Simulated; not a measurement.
# Se²⁺ in [Ar] 3d10 4s2 4p2: an all-electron calculation

Aim: the levels, the sizes of the orbitals and the parts of the energy of the selenium ion Se2+.

The numbers are computed with a radial shooting solver on a logarithmic mesh, Libxc functionals (Dirac Kohn-Sham, revPBE, spin-unpolarised, spherical densities, finite nucleus; open shells fill j = l - 1/2 first), except any that are marked as measured or tabulated.

### 1 The system

| Item | Value |
| --- | --- |
| element | selenium (Z = 34) |
| charge | +2 |
| electrons | 32 |
| configuration | [Ar] 3d10 4s2 4p2 |
| nuclear rms radius | 4.14 fm |

### 2 The calculation

Settings of this run:

```text
Z 34
configuration [Ar] 3d10 4s2 4p2 5s0 4d0
relativity Dirac
functional pbe_r,pbe
spin unpolarised
j_filling energy
nucleus finite rms 4.14 fm
c 137.035999084
```

Started as:

```console
$ python run_ks.py task.json out
```

All runs below come from this command, one after another.

What does the calculation give?

The runs gave:

```
                        quantity                   value
                    total energy     -2429.14375 hartree
exchange-correlation share of it                  3.60 %
                            −T/E                  1.0240
          highest occupied level       4p1/2, -25.651 eV
    most extended occupied level  4p1/2, <r> = 1.97 bohr
 radius at density 0.001 e/bohr³               3.57 bohr
    maxima of the radial density                       3
         ionisation energy, NIST         31.70 (exp.) eV
```

**Reading.** 4 principal shells are occupied and 3 maxima appear in the radial density; where shells overlap, one shows as a shoulder or not at all. Relativity lifts −T/E to 1.024. The top level binds by 25.651 eV, 81 % of the NIST ionisation energy of 31.70 eV; the potential of a semilocal functional falls off too fast, so its top eigenvalue is too shallow. Spin polarisation and multiplet splitting are left out.

**Sources of the measured values.**

NIST reports: ionisation energy of Se²⁺ 31.697 ± 0.019 eV.

The run behind this needed 0.14 s (wall time) on one thread of Arm Neoverse N1. The host was shared with other jobs, which can slow a run.
